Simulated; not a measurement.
# KSrRe4: from a guess to a relaxed structure, part 2 of 4

Where does this trial cell of KSrRe4 go when cell and atoms are let free?

DFT PBE, scalar-relativistic, plane waves, PAW. Earlier steps stand in the parts before.

## (4) Another rough relaxation

The end of the coarse run is made exact in the group found at a tolerance of 0.06 Å and reduced to its primitive cell.

Contents of input.yaml:

```yaml
crystal:
  lattice:
    - [5.6548471153, 0.0, 0.0]
    - [-2.8274235576, 4.8972412563, 0.0]
    - [0.0, 0.0, 4.365800278]
  atoms:
    - { symbol: K, position: [0.0, 0.0, 0.0] }
    - { symbol: Sr, position: [0.6666666667, 0.3333333333, 0.0] }
    - { symbol: Re, position: [0.3333333333, 0.6666666667, 0.0] }
    - { symbol: Re, position: [0.6615330907, 0.8307665453, 0.5] }
    - { symbol: Re, position: [0.1692334547, 0.8307665453, 0.5] }
    - { symbol: Re, position: [0.1692334547, 0.3384669093, 0.5] }
basis:
  ecutwfc: 420
kpoints:
  mp_grid: { grid: [6, 6, 4] }
hamiltonian:
  xc: pbe
scf:
  occupations: { method: gaussian, width: 0.1 }
  lower_state_search: "off"
output:
  forces: true
  stress: true
  eigenvalues: true
relax:
  adjacent_minimum: "off"
  f_tol: 0.04
  max_steps: 70
  cell: { stress_tol: 0.4 }
```

Command:

```
> dft run input.yaml --threads 1 --pin off --max-ram 2560MiB --backend cpu --events-out ev --progress --plain --runs-dir out
```

Standard output:

```text
Warning: RAYON_NUM_THREADS=1 ignored (pool sized by the plan → 1); use --threads N
Engine: dft, x86_64-unknown-linux-gnu
Pseudopotentials: kind: paw
Pseudopotential: K, paw, valence charge 9, recommended cutoff 420 eV (normal), K.paw
Pseudopotential: Sr, paw, valence charge 10, recommended cutoff 420 eV (normal), Sr.paw
Pseudopotential: Re, paw, valence charge 15, recommended cutoff 420 eV (normal), Re.paw
Functional definition: PBE
  parameter kappa = 0.804
  parameter beta = 0.06672455060314922
  exchange = pbe_x(kappa = kappa, mu = beta*pi^2/3)
  correlation = pbe_c(beta = beta)
Crystal: 6 atoms, lattice volume = 120.903 Å³
Basis set: ecut = 420 eV, 2343 PW (Γ), exchange–correlation on 80×80×60 points (8 copies of the dense FFT grid, shifted against one another)
Bands: 48, of which v1, the nominal top of the filled ones, is band 40 counted from 1 (39 counted from 0)
Symmetry: 12 space group operations
Space group: P-6m2 (ITA 187), of the structure as read, at distance tolerance 4.9e-5 Å
k-points: 21 of 144 (time reversal used)
Non-local potential: K, projectors of the file, l = 0: 3, l = 1: 2, l = 2: 2
Non-local potential: Sr, projectors of the file, l = 0: 3, l = 1: 2, l = 2: 2
Non-local potential: Re, projectors of the file, l = 0: 3, l = 1: 2, l = 2: 2, l = 3: 1
PAW form: soft (Blöchl's): semilocal exchange-correlation on the pseudo side does not see the compensation charge
PAW one-centre angular grid: K, 110 points (default); XC on 64 Gauss nodes
PAW one-centre angular grid: Sr, 110 points (default); XC on 64 Gauss nodes
PAW one-centre angular grid: Re, 590 points (default); XC on 64 Gauss nodes
Initial density: superposition of atomic densities (neutral atoms: chi_scale 0, normalization atom), corrected by the library's trained network
Initial wavefunctions: pseudopotential atomic-orbital guess
Functional: x = pbe(κ = 0.804, μ = 0.2195149727645171), c = pbe(β = 0.06672455060314922)
SCF iter   1: F=—  HF=-48546.727968 eV  |F-HF|=—  |Δ(HF+E_count)|=         —  Δρ=1.28e-2  dr2=3.49e-1  ethr=1.77e-3  ⟨swp⟩=7.1  Hψ=3894  notcnv=0
preconditioner: auto → Kerker (q_TF=auto, 2.541 Å⁻¹)  [metal: Δε(μ)=0.059 eV  Ē_g=7.497 eV  σ=0.100 eV  W_gap=0.30  n_scr=26 (ndim 8)  ℏωp=22.1 eV  f_vac=0.000  D(μ)=4.35/eV (n_scr^D=26)]
SCF iter   2: F=—  HF=-48546.690893 eV  |F-HF|=—  |Δ(HF+E_count)|=   3.71e-2  Δρ=6.94e-3  dr2=1.25e-1  ethr=4.42e-4  ⟨swp⟩=1.3  Hψ=1186  notcnv=0
SCF iter   3: F=—  HF=-48546.668964 eV  |F-HF|=—  |Δ(HF+E_count)|=   2.19e-2  Δρ=1.34e-3  dr2=6.42e-3  ethr=1.58e-4  ⟨swp⟩=2.0  Hψ=1222  notcnv=0
SCF iter   4: F=—  HF=-48546.667309 eV  |F-HF|=—  |Δ(HF+E_count)|=   1.66e-3  Δρ=5.16e-4  dr2=9.57e-4  ethr=8.12e-6  ⟨swp⟩=2.0  Hψ=1286  notcnv=0
SCF iter   5: F=—  HF=-48546.667113 eV  |F-HF|=—  |Δ(HF+E_count)|=   1.96e-4  Δρ=1.89e-4  dr2=8.98e-5  ethr=1.21e-6  ⟨swp⟩=2.0  Hψ=1208  notcnv=0
SCF iter   6: F=—  HF=-48546.667167 eV  |F-HF|=—  |Δ(HF+E_count)|=   5.40e-5  Δρ=5.11e-5  dr2=4.72e-6  ethr=1.14e-7  ⟨swp⟩=2.0  Hψ=1462  notcnv=0  defer=33
SCF iter   7: F=—  HF=-48546.667168 eV  |F-HF|=—  |Δ(HF+E_count)|=   1.31e-6  Δρ=1.27e-5  dr2=3.28e-7  ethr=5.98e-9  ⟨swp⟩=2.0  Hψ=1452  notcnv=0  defer=33
SCF iter   8: F=-48546.667168 eV  HF=-48546.667169 eV  |F-HF|=1.28e-8  |Δ(HF+E_count)|=   1.17e-7  Δρ=3.75e-6  dr2=3.68e-8  ethr=1.27e-10  ⟨swp⟩=11.2  Hψ=4478  notcnv=0
SCF 1 converged in 8 iterations: F = -48546.667168 eV  dr2 = 3.68e-8
relax step   1: F+E_penalty+E_count = -48546.66716850 eV  Δ(F+E_penalty+E_count) = +0.000e0 eV  max|allowed force component| = 1.552e-1 eV/Å  Δτ_max = 0.0000 Å  P = -0.195 GPa  Ω = 120.903 Å³  (8 SCF iters, dr2 threshold 1.00e-7 eV, accepted)
Crystal: 6 atoms, lattice volume = 120.165 Å³
Initial density: handed on by an earlier stage of this run
Initial wavefunctions: those handed on with the density
iter 1 solved again at ethr=8.52e-5 eV; its pass at ethr=3.10e-3 eV (dr2=6.73e-2 eV) is discarded
SCF iter   1: F=—  HF=-48546.680341 eV  |F-HF|=—  |Δ(HF+E_count)|=         —  Δρ=4.84e-3  dr2=6.64e-2  ethr=8.52e-5  ⟨swp⟩=1.0  Hψ=4438  notcnv=0
preconditioner: auto → Kerker (q_TF=auto, 2.544 Å⁻¹)  [metal: Δε(μ)=0.052 eV  Ē_g=7.555 eV  σ=0.100 eV  W_gap=0.29  n_scr=26 (ndim 8)  ℏωp=22.2 eV  f_vac=0.000  D(μ)=5.36/eV (n_scr^D=44)]
SCF iter   2: F=—  HF=-48546.675420 eV  |F-HF|=—  |Δ(HF+E_count)|=   4.92e-3  Δρ=2.31e-3  dr2=1.52e-2  ethr=8.40e-5  ⟨swp⟩=1.0  Hψ=1008  notcnv=0
SCF iter   3: F=—  HF=-48546.673841 eV  |F-HF|=—  |Δ(HF+E_count)|=   1.58e-3  Δρ=2.90e-4  dr2=1.38e-4  ethr=1.93e-5  ⟨swp⟩=1.1  Hψ=1013  notcnv=0
SCF iter   4: F=—  HF=-48546.673858 eV  |F-HF|=—  |Δ(HF+E_count)|=   1.69e-5  Δρ=5.77e-5  dr2=6.73e-6  ethr=1.74e-7  ⟨swp⟩=2.0  Hψ=1335  notcnv=0
SCF iter   5: F=—  HF=-48546.673857 eV  |F-HF|=—  |Δ(HF+E_count)|=   1.06e-6  Δρ=1.93e-5  dr2=7.72e-7  ethr=8.52e-9  ⟨swp⟩=2.0  Hψ=1421  notcnv=0
SCF iter   6: F=-48546.673856 eV  HF=-48546.673856 eV  |F-HF|=1.87e-8  |Δ(HF+E_count)|=   9.07e-8  Δρ=5.24e-6  dr2=5.46e-8  ethr=7.59e-10  ⟨swp⟩=5.8  Hψ=3760  notcnv=0
SCF 2 converged in 6 iterations: F = -48546.673856 eV  dr2 = 5.46e-8
relax step   2: F+E_penalty+E_count = -48546.67385640 eV  Δ(F+E_penalty+E_count) = -6.688e-3 eV  max|allowed force component| = 1.879e-1 eV/Å  Δτ_max = 0.0136 Å  P = +0.836 GPa  Ω = 120.165 Å³  energy of the carried Pulay correction = +3.491e-4 eV  (6 SCF iters, dr2 threshold 6.00e-7 eV, accepted)
Crystal: 6 atoms, lattice volume = 121.039 Å³
iter 1 solved again at ethr=2.50e-6 eV; its pass at ethr=3.10e-3 eV (dr2=1.98e-3 eV) is discarded
SCF iter   1: F=—  HF=-48546.676743 eV  |F-HF|=—  |Δ(HF+E_count)|=         —  Δρ=8.69e-4  dr2=2.02e-3  ethr=2.50e-6  ⟨swp⟩=2.9  Hψ=4182  notcnv=0
preconditioner: auto → Kerker (q_TF=auto, 2.541 Å⁻¹)  [metal: Δε(μ)=0.042 eV  Ē_g=7.519 eV  σ=0.100 eV  W_gap=0.23  n_scr=26 (ndim 8)  ℏωp=22.1 eV  f_vac=0.000  D(μ)=5.59/eV (n_scr^D=46)]
SCF iter   2: F=—  HF=-48546.676586 eV  |F-HF|=—  |Δ(HF+E_count)|=   1.58e-4  Δρ=4.48e-4  dr2=5.63e-4  ethr=2.50e-6  ⟨swp⟩=1.0  Hψ=1008  notcnv=0
SCF iter   3: F=—  HF=-48546.676572 eV  |F-HF|=—  |Δ(HF+E_count)|=   1.40e-5  Δρ=6.26e-5  dr2=1.12e-5  ethr=7.13e-7  ⟨swp⟩=1.9  Hψ=1107  notcnv=0
SCF iter   4: F=—  HF=-48546.676568 eV  |F-HF|=—  |Δ(HF+E_count)|=   3.36e-6  Δρ=1.83e-5  dr2=9.30e-7  ethr=1.41e-8  ⟨swp⟩=2.0  Hψ=1324  notcnv=0
iter 5 did not close the SCF: its close was put off for the readings that it lacked (scf_convergence_deferred on its scf_iter line)
SCF iter   5: F=-48546.676568 eV  HF=-48546.676568 eV  |F-HF|=4.85e-8  |Δ(HF+E_count)|=   2.69e-7  Δρ=4.87e-6  dr2=7.16e-8  ethr=1.18e-9  ⟨swp⟩=2.0  Hψ=1447  notcnv=0
SCF iter   6: F=-48546.676568 eV  HF=-48546.676568 eV  |F-HF|=9.39e-10  |Δ(HF+E_count)|=   1.98e-8  Δρ=1.21e-6  dr2=2.60e-9  ethr=9.07e-11  ⟨swp⟩=2.1  Hψ=3058  notcnv=0
SCF 3 converged in 6 iterations: F = -48546.676568 eV  dr2 = 2.60e-9
relax step   3: F+E_penalty+E_count = -48546.67656815 eV  Δ(F+E_penalty+E_count) = -2.712e-3 eV  max|allowed force component| = 4.952e-2 eV/Å  Δτ_max = 0.0050 Å  P = -0.321 GPa  Ω = 121.039 Å³  energy of the carried Pulay correction = -6.398e-5 eV  (6 SCF iters, dr2 threshold 6.00e-7 eV, accepted)
Crystal: 6 atoms, lattice volume = 120.704 Å³
iter 1 solved again at ethr=3.64e-7 eV; its pass at ethr=3.10e-3 eV (dr2=2.87e-4 eV) is discarded
SCF iter   1: F=—  HF=-48546.677483 eV  |F-HF|=—  |Δ(HF+E_count)|=         —  Δρ=4.38e-4  dr2=3.18e-4  ethr=3.64e-7  ⟨swp⟩=2.5  Hψ=4126  notcnv=0
preconditioner: auto → Kerker (q_TF=auto, 2.542 Å⁻¹)  [metal: Δε(μ)=0.042 eV  Ē_g=7.530 eV  σ=0.100 eV  W_gap=0.23  n_scr=26 (ndim 8)  ℏωp=22.2 eV  f_vac=0.000  D(μ)=5.53/eV (n_scr^D=46)]
SCF iter   2: F=—  HF=-48546.677439 eV  |F-HF|=—  |Δ(HF+E_count)|=   4.42e-5  Δρ=2.35e-4  dr2=1.00e-4  ethr=3.64e-7  ⟨swp⟩=1.0  Hψ=1008  notcnv=0
SCF iter   3: F=—  HF=-48546.677465 eV  |F-HF|=—  |Δ(HF+E_count)|=   2.69e-5  Δρ=2.95e-5  dr2=1.95e-6  ethr=1.27e-7  ⟨swp⟩=2.0  Hψ=1321  notcnv=0
iter 4 did not close the SCF: its close was put off for the readings that it lacked (scf_convergence_deferred on its scf_iter line)
SCF iter   4: F=-48546.677465 eV  HF=-48546.677465 eV  |F-HF|=3.46e-8  |Δ(HF+E_count)|=   4.75e-7  Δρ=8.68e-6  dr2=1.23e-7  ethr=2.47e-9  ⟨swp⟩=2.0  Hψ=1332  notcnv=0
iter 5 did not close the SCF: its close was put off for the readings that it lacked (scf_convergence_deferred on its scf_iter line)
SCF iter   5: F=-48546.677465 eV  HF=-48546.677465 eV  |F-HF|=4.72e-9  |Δ(HF+E_count)|=   1.14e-8  Δρ=2.67e-6  dr2=1.86e-8  ethr=1.56e-10  ⟨swp⟩=2.0  Hψ=1373  notcnv=0
SCF iter   6: F=-48546.677465 eV  HF=-48546.677465 eV  |F-HF|=4.44e-10  |Δ(HF+E_count)|=   1.22e-9  Δρ=8.73e-7  dr2=2.06e-9  ethr=2.35e-11  ⟨swp⟩=3.0  Hψ=2935  notcnv=0
SCF 4 converged in 6 iterations: F = -48546.677465 eV  dr2 = 2.06e-9
relax step   4: F+E_penalty+E_count = -48546.67746496 eV  Δ(F+E_penalty+E_count) = -8.968e-4 eV  max|allowed force component| = 1.712e-2 eV/Å  Δτ_max = 0.0034 Å  P = -0.039 GPa  Ω = 120.704 Å³  energy of the carried Pulay correction = +9.399e-5 eV  (6 SCF iters, dr2 threshold 1.53e-7 eV, accepted)
Initial wavefunctions: pseudopotential atomic-orbital guess (no wavefunctions were taken with the density)
iter 1 solved again at ethr=1.21e-6 eV; its pass at ethr=3.10e-3 eV (dr2=9.55e-4 eV) is discarded
SCF iter   1: F=—  HF=-48546.677321 eV  |F-HF|=—  |Δ(HF+E_count)|=         —  Δρ=3.83e-5  dr2=2.11e-7  ethr=1.21e-6  ⟨swp⟩=3.1  Hψ=6521  notcnv=0
eigensolver tolerance schedule: the retry pair's looser diagonalisation over-reported the residual by 4520.40 of it (diagonalisation noise at an unbounded share of the residual, at the tolerance the schedule requests for it); recorded, not acted on — ethr = c·dr2/N_el stays at c = 1.0e-1
preconditioner: auto → Kerker (q_TF=auto, 2.542 Å⁻¹)  [metal: Δε(μ)=0.042 eV  Ē_g=7.529 eV  σ=0.100 eV  W_gap=0.24  n_scr=26 (ndim 8)  ℏωp=22.2 eV  f_vac=0.000  D(μ)=5.53/eV (n_scr^D=46)]
SCF iter   2: F=—  HF=-48546.677377 eV  |F-HF|=—  |Δ(HF+E_count)|=   5.59e-5  Δρ=1.99e-5  dr2=5.59e-8  ethr=2.67e-10  ⟨swp⟩=4.2  Hψ=2720  notcnv=0
iter 3 did not close the SCF: its close was put off for the readings that it lacked (scf_convergence_deferred on its scf_iter line)
SCF iter   3: F=-48546.677377 eV  HF=-48546.677377 eV  |F-HF|=3.81e-9  |Δ(HF+E_count)|=   2.42e-7  Δρ=2.88e-6  dr2=1.95e-9  ethr=7.08e-11  ⟨swp⟩=2.3  Hψ=1561  notcnv=0
iter 4 did not close the SCF: its close was put off for the readings that it lacked (scf_convergence_deferred on its scf_iter line)
SCF iter   4: F=-48546.677377 eV  HF=-48546.677377 eV  |F-HF|=1.60e-10  |Δ(HF+E_count)|=   4.07e-9  Δρ=5.38e-7  dr2=3.71e-10  ethr=2.47e-12  ⟨swp⟩=2.5  Hψ=1418  notcnv=0
iter 5 did not close the SCF: its close was put off for the readings that it lacked (scf_convergence_deferred on its scf_iter line)
SCF iter   5: F=-48546.677377 eV  HF=-48546.677377 eV  |F-HF|=7.28e-12  |Δ(HF+E_count)|=  7.28e-12  Δρ=1.45e-7  dr2=5.35e-11  ethr=1.00e-12  ⟨swp⟩=1.1  Hψ=1010  notcnv=0
SCF iter   6: F=-48546.677377 eV  HF=-48546.677377 eV  |F-HF|=0.00e0  |Δ(HF+E_count)|=  7.28e-12  Δρ=6.01e-8  dr2=6.52e-12  ethr=1.00e-12  ⟨swp⟩=2.3  Hψ=2618  notcnv=0
SCF 5 converged in 6 iterations: F = -48546.677377 eV  dr2 = 6.52e-12
relax step   5: F+E_penalty+E_count = -48546.67737739 eV  Δ(F+E_penalty+E_count) = +8.757e-5 eV  max|allowed force component| = 1.712e-2 eV/Å  Δτ_max = 0.0000 Å  P = -0.039 GPa  Ω = 120.704 Å³  stress off target by 9.18e-2 GPa  SCF on the basis re-selected at this cell (its energy is not comparable with the rows above)  (6 SCF iters)
basis re-selected at this cell: Δ(F+E_penalty+E_count) = +8.757e-5 eV, ΔP = -0.000 GPa vs the last step (what re-selecting the basis moved, of the pressure what is left beyond the Pulay correction that the steps carried, after the strain that the cell walked since its last selection, with what the two solves' SCF thresholds leave and, on support functions, any second-order correction that the steps lacked; it is no measure of the basis error at this ecutwfc). This SCF's stress stands 9.18e-2 GPa from its target on what of the cell is left free (relax.cell.stress_tol is 4.00e-1 GPa) and its largest allowed force component is 1.71e-2 eV/Å (relax.f_tol is 4.00e-2 eV/Å): within both
SCF converged after 6 iterations
Free energy (F): -48546.677377 eV
Harris-Foulkes:  -48546.677377 eV  (|F-HF|=0.00e0)
Internal energy: -48546.649731 eV  (E = F + TS)
E sigma→0 (E₀):  -48546.663554 eV
Entropy (-TS):   -0.027646 eV (-4.608 meV/atom)
Fermi energy:    15.222087 eV
--- Per-component energies (eV) ---
  E_band       = -811.702431
  E_kinetic    = 2654.216064
  E_local      = -6020.141302  (includes V_loc(G=0)·N_el)
  E_nonlocal   = 422.863054
  E_hartree    = 2156.264243
  E_xc         = -1917.044779
  E_vxc        = -1534.147740  (∫ρ·V_xc dr)
  E_paw        = -38115.525298  (= ΣΔE_a)
  E_vpaw       = -647.020626  (= ΣTr[D̂ρ^β])
  E_aug_tail   = -0.000314  (compensation charges beyond the density's cutoff)
  E_ewald      = -7727.281400
  E_smearing   = -0.027646  (= −TS)
  E_closure    = -0.000000  (closes the sum)
  Σ components = -48546.677377   (vs F -48546.677377, Δ=0.00e0)
--- Forces (eV/Å), atoms counted from 1 ---
  atom   1  K      0.00000000    -0.00000000    -0.00000000
  atom   2  Sr    -0.00000000     0.00000000     0.00000000
  atom   3  Re    -0.00000000    -0.00000000     0.00000000
  atom   4  Re     0.01482302     0.00855808     0.00000000
  atom   5  Re    -0.01482302     0.00855808     0.00000000
  atom   6  Re    -0.00000000    -0.01711615     0.00000000
  max |Σ_I F_I| component: 5.20e-18 eV/Å
--- Stress (GPa, compression-positive) ---
       -0.091773       0.000000      -0.000000
        0.000000      -0.091773      -0.000000
       -0.000000      -0.000000       0.065514
  P = ⅓ Tr σ = -0.0393 GPa (-0.393 kbar)
--- Band table (eV; the first three rows and the last of 21) ---
  k-point 0: bands = ["-64.4456", "-64.3895", "-64.3895", "-64.2929", "-26.8045", "-26.6893", "-26.4675", "-26.4675", "-26.2339", "-26.2339", "-26.1424", "-26.1424", "-26.0604", "-26.0031", "-26.0031", "-25.9418", "-19.1265", "-14.6965", "-1.3451", "-1.3451", "-1.1126", "1.1688", "1.5346", "1.5346", "7.8712", "10.4812", "11.8414", "11.8414", "11.9593", "11.9593", "12.1468", "12.7800", "13.2068", "13.2068", "14.3830", "15.0365", "15.0365", "15.1168", "15.1168", "16.2844", "16.3415", "16.3415", "16.7678", "16.7678", "17.2347", "18.4982", "18.4982", "18.9664"]
  k-point 1: bands = ["-64.4407", "-64.3895", "-64.3895", "-64.2979", "-26.9065", "-26.5124", "-26.4594", "-26.4594", "-26.3320", "-26.3320", "-26.0760", "-26.0760", "-26.0604", "-26.0205", "-25.9787", "-25.9787", "-19.1245", "-14.6893", "-1.3453", "-1.3453", "-1.1674", "1.0944", "1.5665", "1.5665", "8.5901", "10.7739", "11.3667", "11.4720", "11.4720", "12.3566", "12.3566", "12.6361", "13.3820", "13.3820", "14.2115", "14.2115", "15.0174", "16.0804", "16.0804", "16.1824", "16.5022", "16.5022", "17.0954", "17.0954", "17.1440", "17.4257", "17.4257", "17.6939"]
  k-point 2: bands = ["-64.4354", "-64.3895", "-64.3895", "-64.3032", "-26.9545", "-26.4368", "-26.4368", "-26.4058", "-26.4058", "-26.3273", "-26.1615", "-26.0603", "-26.0563", "-26.0563", "-25.9464", "-25.9464", "-19.1225", "-14.6823", "-1.3455", "-1.3455", "-1.2213", "1.0343", "1.5997", "1.5997", "9.5648", "10.1610", "11.1487", "11.1487", "12.0837", "12.4239", "12.8873", "12.8873", "13.1280", "13.1280", "14.3662", "14.8505", "14.8505", "15.7000", "15.7000", "16.0855", "16.1932", "16.4082", "16.4082", "16.8357", "16.8357", "17.6947", "17.6947", "18.2171"]
  k-point 20: bands = ["-64.4180", "-64.4070", "-64.3895", "-64.3032", "-26.7782", "-26.4812", "-26.4323", "-26.4063", "-26.3240", "-26.2872", "-26.1811", "-26.1739", "-26.1723", "-26.0720", "-25.9603", "-25.9462", "-19.1206", "-14.6849", "-1.3754", "-1.2925", "-1.1998", "1.0477", "1.5479", "1.6393", "10.5878", "10.9883", "11.4109", "11.7942", "12.2984", "12.8890", "12.9543", "12.9877", "13.0893", "13.6459", "13.6752", "13.9549", "14.2311", "14.4450", "14.6849", "15.0282", "15.1823", "15.4105", "15.5844", "16.1805", "17.0197", "18.5282", "18.5388", "18.6012"]
--- Relaxed structure (4 steps of the walk, 4 accepted, 1 SCFs on fresh bases) ---
  F+E_penalty+E_count = -48546.67737739 eV   max|allowed force component| = 1.712e-2 eV/Å   (the final SCF, on the basis selected at the relaxed cell)
  cell:  # Å, volume = 120.7036 Å³
    - [5.616207247661308, -2.867029715636181e-11, -5.550469148970811e-19]
    - [-2.808103623805825, 4.8637781494073105, 2.7752345744608744e-19]
    - [-4.2852157201932176e-19, 6.801722832734765e-34, 4.418790695903795]
  atoms:
    - { symbol: K, position: [-1.6001227547740493e-17, 1.9729659993228444e-17, -1.0492396772601e-35] }
    - { symbol: Sr, position: [0.6666666666666667, 0.3333333333333333, -3.611118645726067e-35] }
    - { symbol: Re, position: [0.33333333333333337, 0.6666666666666667, 1.944830651452476e-34] }
    - { symbol: Re, position: [0.6604663894454206, 0.8302331947227103, 0.5] }
    - { symbol: Re, position: [0.16976680527728985, 0.8302331947227105, 0.5] }
    - { symbol: Re, position: [0.16976680527728977, 0.3395336105545796, 0.5] }
```

Wall time 50 s (1 thread of Intel Xeon Platinum 8259CL at 2.50GHz (Skylake/Cascade Lake), shared host); peak memory 0.48 GiB.

The steps of the relaxation:

| step | energy from step 1 (eV/cell) | largest force component (eV/Å) | pressure (GPa) | volume (Å³) |
| --- | --- | --- | --- | --- |
| 1 | 0.0000 | 0.1552 | -0.19 | 120.90 |
| 2 | -0.0067 | 0.1879 | 0.84 | 120.16 |
| 3 | -0.0094 | 0.0495 | -0.32 | 121.04 |
| 4 | -0.0103 | 0.0171 | -0.04 | 120.70 |
| 5 | -0.0102 | 0.0171 | -0.04 | 120.70 |

Step 1 is the start. Step 5 repeats the geometry before it on a plane-wave basis chosen anew for that cell, so its energy need not be comparable with the rows above.

|  | before | after | change |
| --- | --- | --- | --- |
| a (Å) | 5.655 | 5.616 | -0.7 % |
| b (Å) | 5.655 | 5.616 | -0.7 % |
| c (Å) | 4.366 | 4.419 | +1.2 % |
| volume (Å³/atom) | 20.15 | 20.12 | -0.2 % |
| shortest distance (Å) | 2.711 | 2.723 | +0.4 % |
| space group (0.01 Å) | P-6m2 | P-6m2 | same |

Forces and stress were held to the start's 12 operations: a distortion of lower symmetry was not tested.

## (5) Spin check on a coarse mesh

Contents of input.yaml:

```yaml
crystal:
  lattice:
    - [5.6162072477, 0.0, 0.0]
    - [-2.8081036238, 4.8637781494, 0.0]
    - [0.0, 0.0, 4.4187906959]
  atoms:
    - { symbol: K, position: [0.0, 0.0, 0.0] }
    - { symbol: Sr, position: [0.6666666667, 0.3333333333, 0.0] }
    - { symbol: Re, position: [0.3333333333, 0.6666666667, 0.0], spin: 1.0 }
    - { symbol: Re, position: [0.6604663894, 0.8302331947, 0.5], spin: 1.0 }
    - { symbol: Re, position: [0.1697668053, 0.8302331947, 0.5], spin: 1.0 }
    - { symbol: Re, position: [0.1697668053, 0.3395336106, 0.5], spin: 1.0 }
basis:
  ecutwfc: 420
kpoints:
  mp_grid: { grid: [6, 6, 4] }
hamiltonian:
  xc: pbe
scf:
  occupations: { method: gaussian, width: 0.1 }
  lower_state_search: "off"
output:
  forces: true
  stress: true
  eigenvalues: true
  populations: true
magnetization:
  spin_polarized: true
```

Command:

```
> dft run input.yaml --threads 1 --pin off --max-ram 2560MiB --backend cpu --events-out ev --progress --plain --runs-dir out
```

Standard output, shortened:

```text
[...]
SCF converged after 16 iterations
Magnetization: -0.0000 μB (39.5000 up, 39.5000 down)
Absolute magnetization: 0.0000 μB (∫|ρ↑−ρ↓|, with the PAW one-centre terms)
Spin contamination: 0.0000 ħ² per cell (⟨S²⟩ above its minimum at these occupations)
[...]
        0.000000       0.000000       0.065531
  P = ⅓ Tr σ = -0.0393 GPa (-0.393 kbar)
--- Band table (eV; the first three rows and the last of 42) ---
[...]
--- Löwdin populations: 6 sites ---
  site symbol       q [e]    m [muB]
     0      K      8.4855    -0.0000
     1     Sr      8.6065    -0.0000
     2     Re     15.0881     0.0000
     3     Re     15.2201    -0.0000
     4     Re     15.2201    -0.0000
     5     Re     15.2201    -0.0000
  spilling = 0.014678 (of n_electrons = 79.000000)
```

Wall time 35 s (1 thread of Intel Xeon Platinum 8259CL at 2.50GHz (Skylake/Cascade Lake), shared host); peak memory 0.51 GiB.

Per atom:

| atom | Löwdin electrons |
| --- | --- |
| K1 | 8.49 |
| Sr2 | 8.61 |
| Re3 | 15.09 |
| Re4 | 15.22 |
| Re5 | 15.22 |
| Re6 | 15.22 |

The Löwdin counts miss 1.16 of the 79 electrons, which the atomic orbitals do not span, so they are no charges.

The same cell is solved with trial moments on Re. The largest site moment that stays is 0.00 μB and the cell's total 0.00 μB. The workflow keeps spin only above 0.25 μB on a site, so the next run goes without spin.

[end of part 2 of 4]
